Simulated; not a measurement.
# C₂H₄ClIO: one molecule under many settings, part 2 of 2

Gaussian basis; the settings change from run to run.

## (5) B2GP-PLYP/def2-TZVP

Options: coordinates scaled by 1.05.

File in.yaml:

```yaml
crystal:
  periodic: [false, false, false]
  atoms:
    - {symbol: C, position_ang: [-0.035779, 0.496676, 1.006461]}
    - {symbol: C, position_ang: [0.141063, -0.186629, -0.404014]}
    - {symbol: O, position_ang: [-0.878499, -1.160107, -0.593932]}
    - {symbol: Cl, position_ang: [1.854183, -0.971073, -0.539243]}
    - {symbol: I, position_ang: [0.016233, 1.441248, -2.055079]}
    - {symbol: H, position_ang: [-1.069114, 0.986336, 1.060430]}
    - {symbol: H, position_ang: [0.042411, -0.315164, 1.813252]}
    - {symbol: H, position_ang: [0.771776, 1.285056, 1.178217]}
    - {symbol: H, position_ang: [-0.749349, -1.625062, -1.483836]}
basis:
  gaussian: {orbitals: def2-TZVP}
hamiltonian: {xc: {name: B2GP-PLYP}}
output: {forces: true}
```

Started as:

```bash
$ dft run in.yaml --threads 4 --pin off --events-out ev --progress --plain --max-ram 10444MiB
```

The log of the run:

```text
Functional definition: B2GP-PLYP
  name "B2GP-PLYP"
  cite "Karton, Tarnopolsky, Lamère, Schatz & Martin, J. Phys. Chem. A 112, 12868 (2008) doi:10.1021/jp801805p"
  cite "Becke, Phys. Rev. A 38, 3098 (1988) doi:10.1103/PhysRevA.38.3098"
  cite "Lee, Yang & Parr, Phys. Rev. B 37, 785 (1988) doi:10.1103/PhysRevB.37.785"
  parameter a = 0.65
  parameter c = 0.36
  exchange = (1 - a)*b88_x + a*exact_x
  correlation = (1 - c)*lyp_c + c*(mp2_os + mp2_ss)
1508 factors; integrals over basis functions are off by at most 1.2e-3 eV
mean field evaluation 1: about -24778.9117 eV, gradient 4.2e1 eV
mean field evaluation 2: about -24779.0525 eV, gradient 4.2e1 eV
mean field evaluation 4: about -24782.5631 eV, gradient 5.2e0 eV
mean field evaluation 8: about -24782.6268 eV, gradient 6.8e-1 eV
mean field evaluation 16: about -24782.6279 eV, gradient 3.8e-4 eV
mean field -24782.62790473 eV, -910.7447772301 hartree, gradient 2.2e-6 eV, S^2 0.000000; 0 other end points of the search recorded, 0 dependent functions left out
12 core orbitals not correlated: weight in the atoms' cores, before any rotation towards them, 1.000 or more for the frozen orbitals, at most 0.000 for the correlated occupied ones
reference -24782.62802861 eV, -910.7447817828 hartree; 21, 21 occupied and 171, 171 virtual orbitals, 1508 factors
second order -39.37108156 eV of doubles, -0.00000000 eV of singles
the calculation of the forces begins
Total energy: -24796.80161797 eV, -911.2656515847 hartree
Atom 0 at    -0.035779     0.496676     1.006461 Å, force    -0.048585    -0.152769    -0.039572 eV/Å
Atom 1 at     0.141063    -0.186629    -0.404014 Å, force    -0.646339    -0.546798     0.308418 eV/Å
Atom 2 at    -0.878499    -1.160107    -0.593932 Å, force     1.887961     0.732554    -1.242314 eV/Å
Atom 3 at     1.854183    -0.971073    -0.539243 Å, force    -1.453518     0.646504     0.098187 eV/Å
Atom 4 at     0.016233     1.441248    -2.055079 Å, force     0.085142    -0.927134     0.903318 eV/Å
Atom 5 at    -1.069114     0.986336     1.060430 Å, force     1.543637    -0.763555    -0.165699 eV/Å
Atom 6 at     0.042411    -0.315164     1.813252 Å, force    -0.104518     1.170927    -1.257710 eV/Å
Atom 7 at     0.771776     1.285056     1.178217 Å, force    -1.188599    -1.225059    -0.363503 eV/Å
Atom 8 at    -0.749349    -1.625062    -1.483836 Å, force    -0.075182     1.065330     1.758874 eV/Å
Dipole moment:    -0.142996    -0.071270     0.130869 e Å
```

It took 7.5 s on 4 threads of INTEL XEON PLATINUM 8581C at 2.30GHz, shared host; peak memory 0.73 GiB.

Largest force 2.376 eV/Å, dipole 0.99 D.

## (6) wB97X/def2-mTZVPP

Set apart from the defaults: atoms shaken by 0.03 Å, high accuracy.

File in.yaml:

```yaml
crystal:
  periodic: [false, false, false]
  atoms:
    - {symbol: C, position_ang: [-0.025628, 0.490888, 0.928961]}
    - {symbol: C, position_ang: [0.135956, -0.186649, -0.374361]}
    - {symbol: O, position_ang: [-0.885374, -1.084262, -0.515577]}
    - {symbol: Cl, position_ang: [1.795886, -0.915907, -0.516811]}
    - {symbol: I, position_ang: [0.011977, 1.373158, -2.013698]}
    - {symbol: H, position_ang: [-1.027057, 0.962460, 1.010709]}
    - {symbol: H, position_ang: [0.068459, -0.297301, 1.671091]}
    - {symbol: H, position_ang: [0.767215, 1.228040, 1.166174]}
    - {symbol: H, position_ang: [-0.747298, -1.578577, -1.428002]}
basis:
  gaussian: {orbitals: def2-mTZVPP}
hamiltonian: {xc: {name: wB97X}}
accuracy: high
output: {forces: true}
```

Same command.

The log of the run:

```text
Functional definition: wB97X
  name "wB97X"
  cite "Chai & Head-Gordon, J. Chem. Phys. 128, 084106 (2008) doi:10.1063/1.2834918"
  cite "Becke, J. Chem. Phys. 107, 8554 (1997) doi:10.1063/1.475007"
  parameter omega = 0.3/bohr
  parameter cx = 0.157706
  parameter cx1 = 0.726479
  parameter cx2 = 1.04760
  parameter cx3 = -5.70635
  parameter cx4 = 13.2794
  parameter css1 = -4.33879
  parameter css2 = 18.2308
  parameter css3 = -31.7430
  parameter css4 = 17.2901
  parameter cos1 = 2.37031
  parameter cos2 = -11.3995
  parameter cos3 = 6.58405
  parameter cos4 = -3.78132
  # The coefficients of nought are those of the uniform gas.
  exchange = spin_sum(e_x_unif_sr(omega)*poly(b97_u_x, 1 - cx, cx1, cx2, cx3, cx4)) + cx*exact_x_sr(omega)
      + exact_x_lr(omega)
  correlation = spin_sum(e_c_pw_same_spin*poly(b97_u_same, 1, css1, css2, css3, css4))
      + integral(e_c_pw_opposite_spin*poly(b97_u_opposite, 1, cos1, cos2, cos3, cos4))
2982 factors; integrals over basis functions are off by at most 7.2e-9 eV
477 factors; integrals over basis functions are off by at most 2.4e-9 eV
mean field evaluation 1: about -24805.6210 eV, gradient 4.3e1 eV
mean field evaluation 2: about -24805.8411 eV, gradient 4.5e1 eV
mean field evaluation 4: about -24809.1034 eV, gradient 1.6e0 eV
mean field evaluation 8: about -24809.2442 eV, gradient 1.3e-1 eV
mean field evaluation 16: about -24809.2443 eV, gradient 2.2e-4 eV
mean field -24809.24433658 eV, -911.7229130594 hartree, gradient 7.7e-8 eV, S^2 0.000000; 0 other end points of the search recorded, 0 dependent functions left out
the calculation of the forces begins
reference -24809.24433386 eV, -911.7229129595 hartree; 33, 33 occupied and 112, 112 virtual orbitals, 2982 factors
Total energy: -24809.24433386 eV, -911.7229129595 hartree
Atom 0 at    -0.025628     0.490888     0.928961 Å, force     0.084089     0.810196     1.222601 eV/Å
Atom 1 at     0.135956    -0.186649    -0.374361 Å, force    -0.152112     0.545340    -1.115177 eV/Å
Atom 2 at    -0.885374    -1.084262    -0.515577 Å, force     1.177608    -1.521113    -3.040753 eV/Å
Atom 3 at     1.795886    -0.915907    -0.516811 Å, force    -0.515810    -0.100873     0.045665 eV/Å
Atom 4 at     0.011977     1.373158    -2.013698 Å, force     0.007239    -0.424451     0.337996 eV/Å
Atom 5 at    -1.027057     0.962460     1.010709 Å, force     0.611796    -0.295082    -0.126691 eV/Å
Atom 6 at     0.068459    -0.297301     1.671091 Å, force    -0.188671    -0.121368     0.336621 eV/Å
Atom 7 at     0.767215     1.228040     1.166174 Å, force    -0.485593    -0.334888    -0.471614 eV/Å
Atom 8 at    -0.747298    -1.578577    -1.428002 Å, force    -0.538545     1.442239     2.811352 eV/Å
Dipole moment:    -0.125035    -0.119257     0.148161 e Å
```

Run time: 12 s. Hardware: 4 threads of INTEL XEON PLATINUM 8581C at 2.30GHz, shared host; peak memory 1.1 GiB.

Largest force 3.598 eV/Å, dipole 1.09 D.

## (7) RPBE/def2-SVPD

Options: D3(BJ) with three-body dispersion.

File in.yaml:

```yaml
crystal:
  periodic: [false, false, false]
  atoms:
    - {symbol: C, position_ang: [-0.034075, 0.473025, 0.958534]}
    - {symbol: C, position_ang: [0.134346, -0.177742, -0.384775]}
    - {symbol: O, position_ang: [-0.836666, -1.104864, -0.565650]}
    - {symbol: Cl, position_ang: [1.765888, -0.924832, -0.513565]}
    - {symbol: I, position_ang: [0.015460, 1.372617, -1.957219]}
    - {symbol: H, position_ang: [-1.018204, 0.939368, 1.009933]}
    - {symbol: H, position_ang: [0.040392, -0.300156, 1.726906]}
    - {symbol: H, position_ang: [0.735025, 1.223863, 1.122111]}
    - {symbol: H, position_ang: [-0.713665, -1.547678, -1.413177]}
basis:
  gaussian: {orbitals: def2-SVPD}
hamiltonian: {xc: {name: RPBE}, dispersion: d3bjatm}
```

The command is unchanged.

The log of the run:

```text
Functional definition: RPBE
  name "RPBE"
  cite "Hammer, Hansen & Nørskov, Phys. Rev. B 59, 7413 (1999) doi:10.1103/PhysRevB.59.7413"
  cite "Perdew, Burke & Ernzerhof, Phys. Rev. Lett. 77, 3865 (1996) doi:10.1103/PhysRevLett.77.3865"
  parameter kappa = 0.804
  parameter beta = 0.06672455060314922
  exchange = rpbe_x(kappa = kappa, mu = beta*pi^2/3)
  correlation = pbe_c(beta = beta)
1436 factors; their error is unknown
mean field evaluation 1: about -24795.0925 eV, gradient 6.3e1 eV
mean field evaluation 2: about -24756.3982 eV, gradient 1.4e2 eV
mean field evaluation 4: about -24803.4915 eV, gradient 9.9e0 eV
mean field evaluation 8: about -24803.7003 eV, gradient 9.3e-2 eV
mean field evaluation 16: about -24803.6419 eV, gradient 5.4e-5 eV
mean field -24803.64191986 eV, -911.5170280424 hartree, gradient 5.4e-5 eV, S^2 0.000000; 0 other end points of the search recorded, 0 dependent functions left out
reference -24803.64198017 eV, -911.5170302587 hartree; 33, 33 occupied and 124, 124 virtual orbitals, 1436 factors
Total energy: -24804.96018660 eV, -911.5654734518 hartree
```

It took 0.9 s on 4 threads of INTEL XEON PLATINUM 8581C at 2.30GHz, shared host.

## (8) PBE-QIDH/STO-3G

Set apart from the defaults: charge -1, multiplicity 2, a grid of angular degree 23.

in.yaml: that of step 7 with these lines changed.

```diff
@@ -13,3 +13,6 @@
 basis:
-  gaussian: {orbitals: def2-SVPD}
-hamiltonian: {xc: {name: RPBE}, dispersion: d3bjatm}
+  gaussian: {orbitals: STO-3G, final_grid: {core_spheres: 8, valence_spheres: 7, degree: 23}}
+total_charge: -1
+magnetization: {spin_polarized: true, initial_magnetization: 1}
+hamiltonian: {xc: {name: PBE-QIDH}}
+output: {forces: true}
```

Same command.

The log of the run:

```text
Functional definition: PBE-QIDH
  name "PBE-QIDH"
  cite "Brémond, Sancho-García, Pérez-Jiménez & Adamo, J. Chem. Phys. 141, 031101 (2014) doi:10.1063/1.4890314"
  cite "Perdew, Burke & Ernzerhof, Phys. Rev. Lett. 77, 3865 (1996) doi:10.1103/PhysRevLett.77.3865"
  parameter a = 3^(-1/3)
  parameter c = 1/3
  exchange = (1 - a)*pbe_x + a*exact_x
  correlation = (1 - c)*pbe_c + c*(mp2_os + mp2_ss)
665 factors; integrals over basis functions are off by at most 3.0e-5 eV
mean field evaluation 1: about -202953.1739 eV, gradient 1.5e1 eV
mean field evaluation 2: about -202953.3027 eV, gradient 1.5e1 eV
mean field evaluation 4: about -202955.4349 eV, gradient 1.1e0 eV
mean field evaluation 8: about -202955.4609 eV, gradient 1.1e-1 eV
mean field evaluation 16: about -202955.4618 eV, gradient 1.1e-4 eV
mean field -202955.46181683 eV, -7458.4756536156 hartree, gradient 6.1e-6 eV, S^2 0.752164; 0 other end points of the search recorded, 0 dependent functions left out
26 core orbitals not correlated: weight in the atoms' cores, before any rotation towards them, 1.000 or more for the frozen orbitals, at most 0.000 for the correlated occupied ones
reference -202955.46182413 eV, -7458.4756538838 hartree; 22, 21 occupied and 7, 8 virtual orbitals, 665 factors
second order -4.19036229 eV of doubles, -0.00000000 eV of singles
the calculation of the forces begins
Total energy: -202956.85861156 eV, -7458.5269848750 hartree
Atom 0 at    -0.034075     0.473025     0.958534 Å, force    -0.277011    -0.620780     1.187506 eV/Å
Atom 1 at     0.134346    -0.177742    -0.384775 Å, force    -0.343503    -0.508609     1.836393 eV/Å
Atom 2 at    -0.836666    -1.104864    -0.565650 Å, force    -3.106580    -1.804992     3.265682 eV/Å
Atom 3 at     1.765888    -0.924832    -0.513565 Å, force     3.863347    -2.435877     0.621225 eV/Å
Atom 4 at     0.015460     1.372617    -1.957219 Å, force    -0.879781     5.198407    -5.136532 eV/Å
Atom 5 at    -1.018204     0.939368     1.009933 Å, force    -0.102819     0.110422     0.120856 eV/Å
Atom 6 at     0.040392    -0.300156     1.726906 Å, force    -0.088120     0.196387     0.647513 eV/Å
Atom 7 at     0.735025     1.223863     1.122111 Å, force     0.167274     0.203864    -0.000026 eV/Å
Atom 8 at    -0.713665    -1.547678    -1.413177 Å, force     0.767193    -0.338823    -2.542617 eV/Å
Dipole moment:    -0.310892    -0.047046     0.116706 e Å
```

Run time: 1.2 s. Hardware: 4 threads of INTEL XEON PLATINUM 8581C at 2.30GHz, shared host; peak memory 0.25 GiB.

Largest force 7.361 eV/Å, ⟨S²⟩ 0.752.

## (9) The runs in one table

```tsv
level	charge	multiplicity	geometry	functions	energy (eV)	time
wB97/STO-3G	0	1	relaxed, point charge	55	-203005.576	1.6 s
wB97M-V/def2-TZVP	0	1	relaxed	204	-24809.374	6 s
PBE0-DH/def2-SVP	0	1	relaxed	106	-24790.544	2.6 s
B2GP-PLYP/def2-TZVP	0	1	scaled	204	-24796.802	7.5 s
wB97X/def2-mTZVPP	0	1	shaken	145	-24809.244	12 s
RPBE/def2-SVPD	0	1	relaxed	157	-24804.960	0.9 s
PBE-QIDH/STO-3G	-1	2	relaxed	55	-202956.859	1.2 s
```

## (10) Results

What follows sums up all 2 parts.

| quantity | value |
| --- | --- |
| runs | 7 |
| quickest | RPBE/def2-SVPD, 0.9 s |
| slowest | wB97X/def2-mTZVPP, 12 s |
| spread of total energies, same state and geometry | 18.8 eV |
| dipole, same state and geometry | 0.91 to 0.94 D |

In words: wB97X/def2-mTZVPP took 13 times as long as RPBE/def2-SVPD. The jobs differ in tasks and options as well as level. The totals spread over 19 eV; they can't be compared across methods or bases. At the PBE0-D4/def2-TZVP geometry and in the same state, the sound runs without point charges leave forces up to 0.44 eV/Å (wB97M-V/def2-TZVP), against 3.6 eV/Å where the atoms were moved.

Hardware used for the timed runs behind this: 4 threads of Intel Xeon Platinum 8581C. The machines were shared with other jobs. The program was a development build.
